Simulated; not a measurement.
# Fe2O3 (Hematite): relaxation and properties

The task, for Fe2O3 (Hematite): relax cell and atoms and see whether it has a gap, which orbitals make up the states near it and how charge is shared.

Program: an electronic-structure code. Level of theory: DFT PBE, scalar-relativistic, plane waves, PAW. These are calculated values, not measurements.

### Step 1. The starting structure

It takes space group R-3c (No. 167, trigonal). Conventional cell: a = 5.038 Å, b = 5.038 Å, c = 13.772 Å, α = 90.00°, β = 90.00°, γ = 120.00°. Fe (site symmetry 3) has 6 O at 1.95 to 2.12 Å as nearest neighbours. Around O (site symmetry 2) lie 4 Fe at 1.95 to 2.12 Å.

Structure file:

```
Fe O
1.0
     2.51900    1.45435    4.59067
    -2.51900    1.45435    4.59067
     0.00000   -2.90869    4.59067
Fe O
4 6
Direct
  0.35530 0.35530 0.35530
  0.14470 0.14470 0.14470
  0.64470 0.64470 0.64470
  0.85530 0.85530 0.85530
  0.55590 0.94410 0.25000
  0.25000 0.55590 0.94410
  0.94410 0.25000 0.55590
  0.44410 0.05590 0.75000
  0.75000 0.44410 0.05590
  0.05590 0.75000 0.44410
```

The structure comes from the Crystallography Open Database.

(A quick probe on a coarse mesh, which set the mesh and smearing, is not shown.)

### Step 3. Rough relaxation on the coarse mesh

input.yaml reads:

```yaml
crystal:
  lattice:
    - [2.519, 1.4543453281, 4.5906666667]
    - [-2.519, 1.4543453281, 4.5906666667]
    - [0.0, -2.9086906562, 4.5906666667]
  atoms:
    - { symbol: Fe, position: [0.3553, 0.3553, 0.3553], spin: 3.23 }
    - { symbol: Fe, position: [0.1447, 0.1447, 0.1447], spin: 3.23 }
    - { symbol: Fe, position: [0.6447, 0.6447, 0.6447], spin: 3.23 }
    - { symbol: Fe, position: [0.8553, 0.8553, 0.8553], spin: 3.23 }
    - { symbol: O, position: [0.5559, 0.9441, 0.25], spin: 0.18 }
    - { symbol: O, position: [0.25, 0.5559, 0.9441], spin: 0.18 }
    - { symbol: O, position: [0.9441, 0.25, 0.5559], spin: 0.18 }
    - { symbol: O, position: [0.4441, 0.0559, 0.75], spin: 0.18 }
    - { symbol: O, position: [0.75, 0.4441, 0.0559], spin: 0.18 }
    - { symbol: O, position: [0.0559, 0.75, 0.4441], spin: 0.18 }
basis:
  ecutwfc: 420
kpoints:
  mp_grid: { grid: [6, 6, 6] }
hamiltonian:
  xc: pbe
scf:
  occupations: { method: gaussian, width: 0.1 }
output:
  forces: true
  stress: true
  eigenvalues: true
  populations: true
magnetization:
  spin_polarized: true
relax:
  adjacent_minimum: "off"
  f_tol: 0.05
  max_steps: 80
  cell: { stress_tol: 0.5 }
```

Started as:

```console
$ dft run input.yaml --threads 4 --pin off --max-ram 10240MiB --backend cpu --events-out ev --progress --plain --runs-dir out
```

The session goes on with these runs: full relaxation; static run: bands, density of states and charges.

**Question.** What will these runs give? Wanted: relaxed cell; volume; formation energy; total moment; gap; states at the Fermi level; Bader charges.

As calculated:

| quantity | value |
| --- | --- |
| relaxed cell (conventional) | a = 4.772 Å, b = 4.772 Å, c = 13.311 Å, α = 90.00°, β = 90.00°, γ = 120.00° |
| space group (0.01 Å) | R-3c (No. 167) |
| volume | 8.75 Å³/atom |
| formation energy (elements from runs with the same settings, not shown) | -1.19 eV/atom |
| total moment | 4.00 μB/cell |
| gap | none (metal) |
| states at the Fermi level | 10.89 per eV per cell |
| Bader charges | Fe +1.47, O -0.98 e |

**Reading.** The cell shrank by 13.3 % in volume on relaxing. That is more than thermal expansion of the reported cell explains. Against the measured lattice constant a of Fe2O3, 5.038 Å (quoted in “Quantitative measurement of cooperative binding in partially dissociated water dimers at the hematite R-cut surface”, 2024, arxiv:2406.18264), the calculated 4.772 Å is off by -5.3 %. So large a difference can come from the functional (as between layers that it hardly binds), but also from another choice of axes, another phase or a misread value. 2 values of this kind are on record (5.0351 to 5.038 Å); this one was drawn at random. 1 more, off the median of the measured values, is set aside. Measured lattice constant c of Fe2O3: 13.7438 Å (powder; quoted in “The Relationship between the Structural Characteristics of α-Fe2O3 Catalysts and Their Lattice Oxygen Reactivity Regarding Hydrogen”, 2023, pmc:10304495). This calculation gives 13.311 Å (-3.1 %). 3 values of this kind are on record (13.7438 to 13.77 Å); this one was drawn at random among those near their median, those with a stated uncertainty first. That is the cell relaxed with PBE, without thermal expansion or zero-point motion. It comes out metallic. Of the projected weight within 0.25 eV of the Fermi level, the largest part is Fe 3d (88 %). Bader charges reach 1.5 e, so charge transfer in this metal is strong.

**Sources of the measured values.**

“Quantitative measurement of cooperative binding in partially dissociated water dimers at the hematite R-cut surface”, 2024, arxiv:2406.18264 quotes, for a bulk crystal of Fe2O3: lattice constant a 5.038 Å.

From “The Relationship between the Structural Characteristics of α-Fe2O3 Catalysts and Their Lattice Oxygen Reactivity Regarding Hydrogen”, 2023, pmc:10304495, for a powder of Fe2O3: lattice constant c 13.7438 ± 0.0001 Å.

Time and hardware: 4 timed runs behind this (inputs of 10 atoms) took 14 s to 2 min of wall time each, on 4 threads (processor not recorded). Among them: PBE single point, 14 s; PBE cell relaxation (2 runs), 51 s to 2 min each. Each time covers all that its run computed. The program was a development build.
